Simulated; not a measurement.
# CH₇AlFGaSi₂: a spread of methods and bases

How do the results and run time of CH₇AlFGaSi₂ respond when the settings are drawn wide?

Computed with an electronic-structure code, Gaussian basis. Level: the settings change from run to run.

### 1 The relaxed structure

An earlier PBE0-D4 in a triple-zeta def2 set relaxation fixed the geometry.

SMILES `C[Si]1([SiH2]F)[AlH][GaH]1`, 13 atoms, charge 0, spin multiplicity 1.

Atoms are counted from 1 here; the program's logs count them from 0.

Bond lengths: C1–Si2 1.893 Å, C1–H7 1.092 Å, C1–H8 1.092 Å, C1–H9 1.092 Å, Si2–Si3 2.319 Å, Si2–Al5 2.501 Å, Si2–Ga6 2.338 Å, Si3–F4 1.606 Å, Si3–H10 1.486 Å, Si3–H11 1.556 Å, Al5–Ga6 2.485 Å, Al5–H12 1.587 Å, Ga6–H13 1.563 Å. Angles: Si2–C1–H7 110.4°, Si2–C1–H8 111.2°, Si2–C1–H9 109.3°, H7–C1–H8 109.0°, H7–C1–H9 108.2°, H8–C1–H9 108.6°, C1–Si2–Si3 111.8°, C1–Si2–Al5 145.3°, C1–Si2–Ga6 151.0°, Si3–Si2–Al5 65.1°, Si3–Si2–Ga6 87.9°, Al5–Si2–Ga6 61.7°, Si2–Si3–F4 123.6°, Si2–Si3–H10 113.3°, Si2–Si3–H11 107.7°, F4–Si3–H10 105.8°, F4–Si3–H11 102.5°, H10–Si3–H11 101.2° and more.

Coordinates:

```xyz
13
charge 0, multiplicity 1
C    -2.0588   -1.0130   -0.6222
Si   -0.7396    0.0239    0.2543
Si    1.4016   -0.5564   -0.4212
F     2.4244   -1.3959    0.4890
Al    0.8494    1.9425    0.0332
Ga    0.2071    0.9097    2.1997
H    -2.1247   -2.0054   -0.1713
H    -1.8352   -1.1193   -1.6853
H    -3.0303   -0.5253   -0.5180
H     1.4435   -1.1897   -1.7643
H     2.1875    0.7613   -0.6825
H     1.3496    3.1648   -0.8463
H    -0.0745    1.0028    3.7348
```

### 2 LC-wPBE/def2-mTZVP

Set apart from the defaults: density fitting with cc-pVTZ-jkfit.

Input file in.yaml:

```yaml
crystal:
  periodic: [false, false, false]
  atoms:
    - {symbol: C, position_ang: [-2.058844, -1.012959, -0.622217]}
    - {symbol: Si, position_ang: [-0.739566, 0.023879, 0.254258]}
    - {symbol: Si, position_ang: [1.401599, -0.556386, -0.421156]}
    - {symbol: F, position_ang: [2.424365, -1.395945, 0.489017]}
    - {symbol: Al, position_ang: [0.849392, 1.942541, 0.033208]}
    - {symbol: Ga, position_ang: [0.207142, 0.909682, 2.199732]}
    - {symbol: H, position_ang: [-2.124670, -2.005375, -0.171332]}
    - {symbol: H, position_ang: [-1.835182, -1.119307, -1.685273]}
    - {symbol: H, position_ang: [-3.030266, -0.525292, -0.517989]}
    - {symbol: H, position_ang: [1.443456, -1.189706, -1.764294]}
    - {symbol: H, position_ang: [2.187468, 0.761282, -0.682489]}
    - {symbol: H, position_ang: [1.349643, 3.164836, -0.846267]}
    - {symbol: H, position_ang: [-0.074537, 1.002750, 3.734801]}
basis:
  gaussian: {orbitals: def2-mTZVP, fitting: {mean_field: cc-pVTZ-jkfit}}
hamiltonian: {xc: {name: LC-wPBE}}
```

Run with:

```
> dft run in.yaml --threads 2 --pin off --events-out ev --progress --plain --max-ram 20480MiB --backend cpu
```

Standard output:

```text
Functional definition: LC-wPBE
  name "LC-wPBE"
  cite "Vydrov & Scuseria, J. Chem. Phys. 125, 234109 (2006) doi:10.1063/1.2409292"
  cite "Heyd & Scuseria, J. Chem. Phys. 120, 7274 (2004) doi:10.1063/1.1668634"
  cite "Ernzerhof & Perdew, J. Chem. Phys. 109, 3313 (1998) doi:10.1063/1.476928"
  cite "Perdew, Burke & Ernzerhof, Phys. Rev. Lett. 77, 3865 (1996) doi:10.1103/PhysRevLett.77.3865"
  parent pbe
  parameter omega = 0.4/bohr
  exchange = pbe_x_sr(omega) + exact_x_lr(omega)
  correlation = pbe_c
938 factors; integrals over basis functions are off by at most 2.6e-1 eV
938 factors; integrals over basis functions are off by at most 7.5e-6 eV
mean field evaluation 1: about -78578.2223 eV, gradient 5.4e1 eV
mean field evaluation 2: about -78579.1726 eV, gradient 5.7e1 eV
mean field evaluation 4: about -78583.8960 eV, gradient 2.9e0 eV
mean field evaluation 8: about -78583.9407 eV, gradient 1.2e-1 eV
mean field evaluation 16: about -78583.9408 eV, gradient 1.5e-4 eV
mean field -78583.94084907 eV, -2887.9065600950 hartree, gradient 5.8e-5 eV, S^2 0.000000; 0 other end points of the search recorded, 0 dependent functions left out
reference -78583.94084908 eV, -2887.9065600953 hartree; 47, 47 occupied and 114, 114 virtual orbitals, 938 factors
Total energy: -78583.94084908 eV, -2887.9065600953 hartree
```

Run time: 4.1 s. Hardware: 2 threads of AMD EPYC 7R13, shared host.

### 3 RPBE/cc-pVTZ-DK

This run has charge +1, multiplicity 2, restricted open-shell orbitals, D3(BJ) dispersion, relativity set to scalar.

Edit in.yaml of step 2 so:

```diff
@@ -17,3 +17,5 @@
 basis:
-  gaussian: {orbitals: def2-mTZVP, fitting: {mean_field: cc-pVTZ-jkfit}}
-hamiltonian: {xc: {name: LC-wPBE}}
+  gaussian: {orbitals: cc-pVTZ-DK}
+total_charge: 1
+magnetization: {spin_polarized: false, initial_magnetization: 1}
+hamiltonian: {xc: {name: RPBE}, dispersion: d3bj, pseudopotentials: {relativity: scalar}}
```

Run with:

```
> dft run in.yaml --threads 2 --pin off --events-out ev --progress --plain --max-ram 20480MiB --backend cuda --devices 0, --max-vram 18GiB
```

Standard output:

```text
Functional definition: RPBE
  name "RPBE"
  cite "Hammer, Hansen & Nørskov, Phys. Rev. B 59, 7413 (1999) doi:10.1103/PhysRevB.59.7413"
  cite "Perdew, Burke & Ernzerhof, Phys. Rev. Lett. 77, 3865 (1996) doi:10.1103/PhysRevLett.77.3865"
  parameter kappa = 0.804
  parameter beta = 0.06672455060314922
  exchange = rpbe_x(kappa = kappa, mu = beta*pi^2/3)
  correlation = pbe_c(beta = beta)
1909 factors; their error is unknown
mean field evaluation 1: about -79136.2410 eV, gradient 9.7e1 eV
mean field evaluation 2: about -78800.6250 eV, gradient 2.9e2 eV
mean field evaluation 4: about -79153.9237 eV, gradient 3.0e1 eV
mean field evaluation 8: about -79156.1729 eV, gradient 3.0e0 eV
mean field evaluation 16: about -79156.1630 eV, gradient 3.9e-2 eV
mean field evaluation 32: about -78936.1610 eV, gradient 2.5e2 eV
mean field -79156.16299044 eV, -2908.9353359244 hartree, gradient 2.3e-5 eV, S^2 0.750000; 5 other end points of the search recorded, 0 dependent functions left out
reference -79156.16304873 eV, -2908.9353380665 hartree; 47, 46 occupied and 256, 257 virtual orbitals, 1909 factors
Total energy: -79159.01039839 eV, -2909.0399762365 hartree
Relativity: scalar
```

Wall time 4.6 s (1 × H100 (card shared with other runs) with 2 threads of AMD EPYC 7R13, shared host); peak host memory 0.91 GiB.

### 4 B3LYP/def2-mTZVPP

Set apart from the defaults: density fitting with cc-pVTZ-jkfit, high accuracy.

Edit in.yaml of step 3 so:

```diff
@@ -17,5 +17,4 @@
 basis:
-  gaussian: {orbitals: cc-pVTZ-DK}
-total_charge: 1
-magnetization: {spin_polarized: false, initial_magnetization: 1}
-hamiltonian: {xc: {name: RPBE}, dispersion: d3bj, pseudopotentials: {relativity: scalar}}
+  gaussian: {orbitals: def2-mTZVPP, fitting: {mean_field: cc-pVTZ-jkfit}}
+hamiltonian: {xc: {name: B3LYP}}
+accuracy: high
```

Run with:

```
> dft run in.yaml --threads 2 --pin off --events-out ev --progress --plain --max-ram 20480MiB --backend cpu
```

Standard output:

```text
Functional definition: B3LYP
  name "B3LYP"
  cite "Stephens, Devlin, Chabalowski & Frisch, J. Phys. Chem. 98, 11623 (1994) doi:10.1021/j100096a001"
  cite "Becke, Phys. Rev. A 38, 3098 (1988) doi:10.1103/PhysRevA.38.3098"
  cite "Lee, Yang & Parr, Phys. Rev. B 37, 785 (1988) doi:10.1103/PhysRevB.37.785"
  cite "Vosko, Wilk & Nusair, Can. J. Phys. 58, 1200 (1980) doi:10.1139/p80-159"
  parameter a0 = 0.2
  parameter ax = 0.72
  parameter ac = 0.81
  exchange = (1 - a0 - ax)*slater_x + ax*b88_x + a0*exact_x
  correlation = (1 - ac)*vwn_rpa_c + ac*lyp_c
938 factors; integrals over basis functions are off by at most 2.8e-1 eV
mean field evaluation 1: about -78595.2630 eV, gradient 6.5e1 eV
mean field evaluation 2: about -78580.8623 eV, gradient 1.0e2 eV
mean field evaluation 4: about -78603.7718 eV, gradient 6.2e0 eV
mean field evaluation 8: about -78603.9077 eV, gradient 1.3e-1 eV
mean field evaluation 16: about -78603.9077 eV, gradient 2.2e-5 eV
mean field -78603.90771934 eV, -2888.6403290435 hartree, gradient 3.6e-8 eV, S^2 0.000000; 0 other end points of the search recorded, 0 dependent functions left out
reference -78603.90777221 eV, -2888.6403309864 hartree; 47, 47 occupied and 143, 143 virtual orbitals, 938 factors
Total energy: -78603.90777221 eV, -2888.6403309864 hartree
```

It took 8.5 s on 2 threads of AMD EPYC 7R13, shared host.

### 5 wB97M-V/cc-pVTZ-DK

This run has atoms shaken by 0.08 Å, density fitting with def2-universal-jkfit, a grid of angular degree 11, high accuracy.

Input file in.yaml:

```yaml
crystal:
  periodic: [false, false, false]
  atoms:
    - {symbol: C, position_ang: [-1.980462, -0.880374, -0.683512]}
    - {symbol: Si, position_ang: [-0.736881, -0.049036, 0.287812]}
    - {symbol: Si, position_ang: [1.369732, -0.541243, -0.350102]}
    - {symbol: F, position_ang: [2.477327, -1.378303, 0.647971]}
    - {symbol: Al, position_ang: [0.771878, 2.031502, -0.025224]}
    - {symbol: Ga, position_ang: [0.030719, 0.936230, 2.064816]}
    - {symbol: H, position_ang: [-2.057896, -2.038434, -0.155269]}
    - {symbol: H, position_ang: [-1.890759, -1.092974, -1.725235]}
    - {symbol: H, position_ang: [-3.021694, -0.519868, -0.598828]}
    - {symbol: H, position_ang: [1.494596, -1.264969, -1.719366]}
    - {symbol: H, position_ang: [2.089431, 0.746619, -0.605814]}
    - {symbol: H, position_ang: [1.194169, 3.084102, -0.855665]}
    - {symbol: H, position_ang: [-0.109254, 0.873409, 3.708572]}
basis:
  gaussian: {orbitals: cc-pVTZ-DK, fitting: {mean_field: def2-universal-jkfit}, final_grid: {core_spheres: 5, valence_spheres: 4, degree: 11}}
hamiltonian: {xc: {name: wB97M-V}}
accuracy: high
output: {forces: true}
```

Run with:

```
> dft run in.yaml --threads 2 --pin off --events-out ev --progress --plain --max-ram 20480MiB --backend cuda --devices 0, --max-vram 18GiB
```

Standard output:

```text
Functional definition: wB97M-V
  name "wB97M-V"
  cite "Mardirossian & Head-Gordon, J. Chem. Phys. 144, 214110 (2016) doi:10.1063/1.4952647"
  cite "Becke, J. Chem. Phys. 107, 8554 (1997) doi:10.1063/1.475007"
  cite "Vydrov & Van Voorhis, J. Chem. Phys. 133, 244103 (2010) doi:10.1063/1.3521275"
  # Of w^i u^j: cxij and so on, Table III.
  parameter omega = 0.3/bohr
  parameter cx = 0.15
  parameter cx01 = 1.007
  parameter cx10 = 0.259
  parameter css00 = 0.443
  parameter css04 = -1.437
  parameter css10 = -4.535
  parameter css20 = -3.390
  parameter css43 = 4.278
  parameter cos00 = 1.000
  parameter cos10 = 1.358
  parameter cos20 = 2.924
  parameter cos21 = -8.812
  parameter cos60 = -1.390
  parameter cos61 = 9.142
  parameter b = 6.0
  parameter c = 0.01
  gx(w, u) = 1 - cx + cx01*u + cx10*w
  gss(w, u) = css00 + css04*u^4 + css10*w + css20*w^2 + css43*w^4*u^3
  gos(w, u) = cos00 + cos10*w + (cos20 + cos21*u)*w^2 + (cos60 + cos61*u)*w^6
  exchange = spin_sum(e_x_unif_sr(omega)*gx(b97_w, b97_u_x)) + cx*exact_x_sr(omega) + exact_x_lr(omega)
  correlation = spin_sum(e_c_pw_mod_same_spin*gss(b97_w, b97_u_same))
      + integral(e_c_pw_mod_opposite_spin*gos(b97_w_opposite, b97_u_opposite)) + vv10(b, c)
928 factors; integrals over basis functions are off by at most 1.1e0 eV
928 factors; integrals over basis functions are off by at most 5.9e-6 eV
mean field evaluation 1: about -79152.2682 eV, gradient 5.0e1 eV
mean field evaluation 2: about -79152.7676 eV, gradient 5.3e1 eV
mean field evaluation 4: about -79157.5125 eV, gradient 2.8e0 eV
mean field evaluation 8: about -79157.5750 eV, gradient 1.3e-1 eV
mean field evaluation 16: about -79157.5751 eV, gradient 5.9e-4 eV
mean field -79157.57514310 eV, -2908.9872315774 hartree, gradient 7.1e-8 eV, S^2 0.000000; 0 other end points of the search recorded, 0 dependent functions left out
the calculation of the forces begins
reference -79157.57515045 eV, -2908.9872318473 hartree; 47, 47 occupied and 256, 256 virtual orbitals, 928 factors
Total energy: -79157.57515045 eV, -2908.9872318473 hartree
Relativity: scalar
Atom 0 at    -1.980462    -0.880374    -0.683512 Å, force    -2.833568    -4.614567     1.177714 eV/Å
Atom 1 at    -0.736881    -0.049036     0.287812 Å, force     0.115172     1.024397    -1.047693 eV/Å
Atom 2 at     1.369732    -0.541243    -0.350102 Å, force     1.585965    -2.002736    -0.064333 eV/Å
Atom 3 at     2.477327    -1.378303     0.647971 Å, force    -1.339462     1.071463    -1.108372 eV/Å
Atom 4 at     0.771878     2.031502    -0.025224 Å, force    -1.151312    -2.988036     2.142536 eV/Å
Atom 5 at     0.030719     0.936230     2.064816 Å, force     0.950976     0.601931     2.895579 eV/Å
Atom 6 at    -2.057896    -2.038434    -0.155269 Å, force     0.121468     3.001528    -1.456427 eV/Å
Atom 7 at    -1.890759    -1.092974    -1.725235 Å, force     0.734648     0.054483    -0.737965 eV/Å
Atom 8 at    -3.021694    -0.519868    -0.598828 Å, force     0.536189     0.112934     0.401243 eV/Å
Atom 9 at     1.494596    -1.264969    -1.719366 Å, force    -0.128196     0.513370     1.009455 eV/Å
Atom 10 at     2.089431     0.746619    -0.605814 Å, force     0.464721     0.591352    -0.082286 eV/Å
Atom 11 at     1.194169     3.084102    -0.855665 Å, force     1.009046     2.425390    -1.874418 eV/Å
Atom 12 at    -0.109254     0.873409     3.708572 Å, force    -0.065646     0.208492    -1.255032 eV/Å
Dipole moment:    -0.506251     0.223115    -0.360351 e Å
```

It took 6.5 s on 1 × H100 (card shared with other runs) with 2 threads of AMD EPYC 7R13, shared host; peak host memory 0.86 GiB.

Largest force 5.542 eV/Å, dipole 3.17 D.

### 6 CAM-B3LYP/ANO-RCC-VTZP

Set apart from the defaults: multiplicity 3, D4 dispersion, the search for lower states set to light.

Input file in.yaml:

```yaml
crystal:
  periodic: [false, false, false]
  atoms:
    - {symbol: C, position_ang: [-2.058844, -1.012959, -0.622217]}
    - {symbol: Si, position_ang: [-0.739566, 0.023879, 0.254258]}
    - {symbol: Si, position_ang: [1.401599, -0.556386, -0.421156]}
    - {symbol: F, position_ang: [2.424365, -1.395945, 0.489017]}
    - {symbol: Al, position_ang: [0.849392, 1.942541, 0.033208]}
    - {symbol: Ga, position_ang: [0.207142, 0.909682, 2.199732]}
    - {symbol: H, position_ang: [-2.124670, -2.005375, -0.171332]}
    - {symbol: H, position_ang: [-1.835182, -1.119307, -1.685273]}
    - {symbol: H, position_ang: [-3.030266, -0.525292, -0.517989]}
    - {symbol: H, position_ang: [1.443456, -1.189706, -1.764294]}
    - {symbol: H, position_ang: [2.187468, 0.761282, -0.682489]}
    - {symbol: H, position_ang: [1.349643, 3.164836, -0.846267]}
    - {symbol: H, position_ang: [-0.074537, 1.002750, 3.734801]}
basis:
  gaussian: {orbitals: ANO-RCC-VTZP}
magnetization: {spin_polarized: true, initial_magnetization: 2}
hamiltonian: {xc: {name: CAM-B3LYP}, dispersion: d4}
scf: {lower_state_search: light}
```

The command is unchanged.

Standard output:

```text
Functional definition: CAM-B3LYP
  name "CAM-B3LYP"
  cite "Yanai, Tew & Handy, Chem. Phys. Lett. 393, 51 (2004) doi:10.1016/j.cplett.2004.06.011"
  cite "Iikura, Tsuneda, Yanai & Hirao, J. Chem. Phys. 115, 3540 (2001) doi:10.1063/1.1383587"
  cite "Becke, Phys. Rev. A 38, 3098 (1988) doi:10.1103/PhysRevA.38.3098"
  cite "Lee, Yang & Parr, Phys. Rev. B 37, 785 (1988) doi:10.1103/PhysRevB.37.785"
  cite "Vosko, Wilk & Nusair, Can. J. Phys. 58, 1200 (1980) doi:10.1139/p80-159"
  parameter alpha = 0.19
  parameter beta = 0.46
  parameter omega = 0.33/bohr
  parameter ac = 0.81
  # Exact exchange under (alpha + beta erf(omega r))/r, Becke's under what is left of 1/r.
  exchange = (1 - alpha - beta)*b88_x + beta*b88_x_sr(omega) + alpha*exact_x + beta*exact_x_lr(omega)
  correlation = (1 - ac)*vwn5_c + ac*lyp_c
2430 factors; their error is unknown
661 factors; integrals over basis functions are off by at most 1.2e-5 eV
mean field evaluation 1: about -79160.1950 eV, gradient 4.2e1 eV
mean field evaluation 2: about -79156.4847 eV, gradient 5.4e1 eV
mean field evaluation 4: about -79167.5192 eV, gradient 3.6e0 eV
mean field evaluation 8: about -79167.6007 eV, gradient 2.8e-1 eV
mean field evaluation 16: about -79167.9236 eV, gradient 2.0e-2 eV
mean field evaluation 32: about -79167.9238 eV, gradient 3.9e-5 eV
mean field -79167.92377848 eV, -2909.3675369131 hartree, gradient 2.3e-5 eV, S^2 2.010783; 4 other end points of the search recorded, 0 dependent functions left out
reference -79167.92397892 eV, -2909.3675442792 hartree; 48, 46 occupied and 255, 257 virtual orbitals, 2430 factors
Total energy: -79168.29178973 eV, -2909.3810610771 hartree
Relativity: scalar
```

Run time: 11 s. Hardware: 1 × H100 (card shared with other runs) with 2 threads of AMD EPYC 7R13, shared host; peak host memory 1.2 GiB.

⟨S²⟩ 2.011.

### 7 HSE06/aug-cc-pVDZ

This run has multiplicity 3, coordinates scaled by 0.92, D4 dispersion, relativity set to none.

Input file in.yaml:

```yaml
crystal:
  periodic: [false, false, false]
  atoms:
    - {symbol: C, position_ang: [-1.894136, -0.931923, -0.572439]}
    - {symbol: Si, position_ang: [-0.680401, 0.021968, 0.233917]}
    - {symbol: Si, position_ang: [1.289471, -0.511875, -0.387464]}
    - {symbol: F, position_ang: [2.230416, -1.284269, 0.449896]}
    - {symbol: Al, position_ang: [0.781441, 1.787138, 0.030551]}
    - {symbol: Ga, position_ang: [0.190571, 0.836907, 2.023754]}
    - {symbol: H, position_ang: [-1.954696, -1.844945, -0.157625]}
    - {symbol: H, position_ang: [-1.688367, -1.029762, -1.550451]}
    - {symbol: H, position_ang: [-2.787845, -0.483268, -0.476550]}
    - {symbol: H, position_ang: [1.327979, -1.094529, -1.623150]}
    - {symbol: H, position_ang: [2.012471, 0.700380, -0.627889]}
    - {symbol: H, position_ang: [1.241672, 2.911649, -0.778566]}
    - {symbol: H, position_ang: [-0.068574, 0.922530, 3.436017]}
basis:
  gaussian: {orbitals: aug-cc-pVDZ}
magnetization: {spin_polarized: true, initial_magnetization: 2}
hamiltonian: {xc: {name: HSE06}, dispersion: d4, pseudopotentials: {relativity: none}}
output: {forces: true}
```

Run with:

```
> dft run in.yaml --threads 2 --pin off --events-out ev --progress --plain --max-ram 20480MiB --backend cpu
```

Standard output:

```text
Functional definition: HSE06
  name "HSE06"
  cite "Heyd, Scuseria & Ernzerhof, J. Chem. Phys. 118, 8207 (2003) doi:10.1063/1.1564060"
  cite "Krukau, Vydrov, Izmaylov & Scuseria, J. Chem. Phys. 125, 224106 (2006) doi:10.1063/1.2404663"
  cite "Heyd & Scuseria, J. Chem. Phys. 120, 7274 (2004) doi:10.1063/1.1668634"
  cite "Ernzerhof & Perdew, J. Chem. Phys. 109, 3313 (1998) doi:10.1063/1.476928"
  cite "Perdew, Burke & Ernzerhof, Phys. Rev. Lett. 77, 3865 (1996) doi:10.1103/PhysRevLett.77.3865"
  parent pbe
  parameter a = 0.25
  parameter omega = 0.11/bohr
  # The whole range is PBE's own exchange, as in plane waves. The composition of these papers is wPBEh.
  exchange = pbe_x - a*pbe_x_sr(omega) + a*exact_x_sr(omega)
  correlation = pbe_c
2270 factors; integrals over basis functions are off by at most 8.9e-4 eV
285 factors; integrals over basis functions are off by at most 5.3e-7 eV
mean field evaluation 1: about -78560.2341 eV, gradient 4.8e1 eV
mean field evaluation 2: about -78537.6233 eV, gradient 7.2e1 eV
mean field evaluation 4: about -78571.5510 eV, gradient 7.3e0 eV
mean field evaluation 8: about -78571.9764 eV, gradient 9.6e-1 eV
mean field evaluation 16: about -78571.9825 eV, gradient 2.6e-3 eV
mean field evaluation 32: about -78571.9712 eV, gradient 9.9e-1 eV
mean field -78571.98254458 eV, -2887.4671005109 hartree, gradient 4.8e-5 eV, S^2 2.008804; 3 other end points of the search recorded, 0 dependent functions left out
the calculation of the forces begins
reference -78571.98270649 eV, -2887.4671064607 hartree; 48, 46 occupied and 178, 180 virtual orbitals, 2270 factors
Total energy: -78572.34252523 eV, -2887.4803295557 hartree
Atom 0 at    -1.894136    -0.931923    -0.572439 Å, force    -0.365033     0.695083     0.644249 eV/Å
Atom 1 at    -0.680401     0.021968     0.233917 Å, force     0.321298     0.496258    -0.719966 eV/Å
Atom 2 at     1.289471    -0.511875    -0.387464 Å, force    -4.205962     0.830040    -2.595145 eV/Å
Atom 3 at     2.230416    -1.284269     0.449896 Å, force     5.434254    -4.322146     4.750439 eV/Å
Atom 4 at     0.781441     1.787138     0.030551 Å, force    -0.820476     1.743959    -0.910237 eV/Å
Atom 5 at     0.190571     0.836907     2.023754 Å, force     0.243355     0.145226     3.146864 eV/Å
Atom 6 at    -1.954696    -1.844945    -0.157625 Å, force    -0.239259    -3.684133     1.729965 eV/Å
Atom 7 at    -1.688367    -1.029762    -1.550451 Å, force     1.003221    -0.265987    -3.961608 eV/Å
Atom 8 at    -2.787845    -0.483268    -0.476550 Å, force    -3.911601     1.662855     0.233251 eV/Å
Atom 9 at     1.327979    -1.094529    -1.623150 Å, force     0.276973    -1.228363    -3.173832 eV/Å
Atom 10 at     2.012471     0.700380    -0.627889 Å, force     1.623321     1.840297    -0.254950 eV/Å
Atom 11 at     1.241672     2.911649    -0.778566 Å, force     0.723670     1.763433    -1.074239 eV/Å
Atom 12 at    -0.068574     0.922530     3.436017 Å, force    -0.083761     0.323477     2.185210 eV/Å
Dipole moment:    -0.315717    -0.155681    -0.333949 e Å
```

Wall time 42 s (2 threads of AMD EPYC 7R13, shared host); peak memory 1.5 GiB.

Largest force 8.413 eV/Å, dipole 2.33 D, ⟨S²⟩ 2.009.

(Continued in part 2 of 2.)
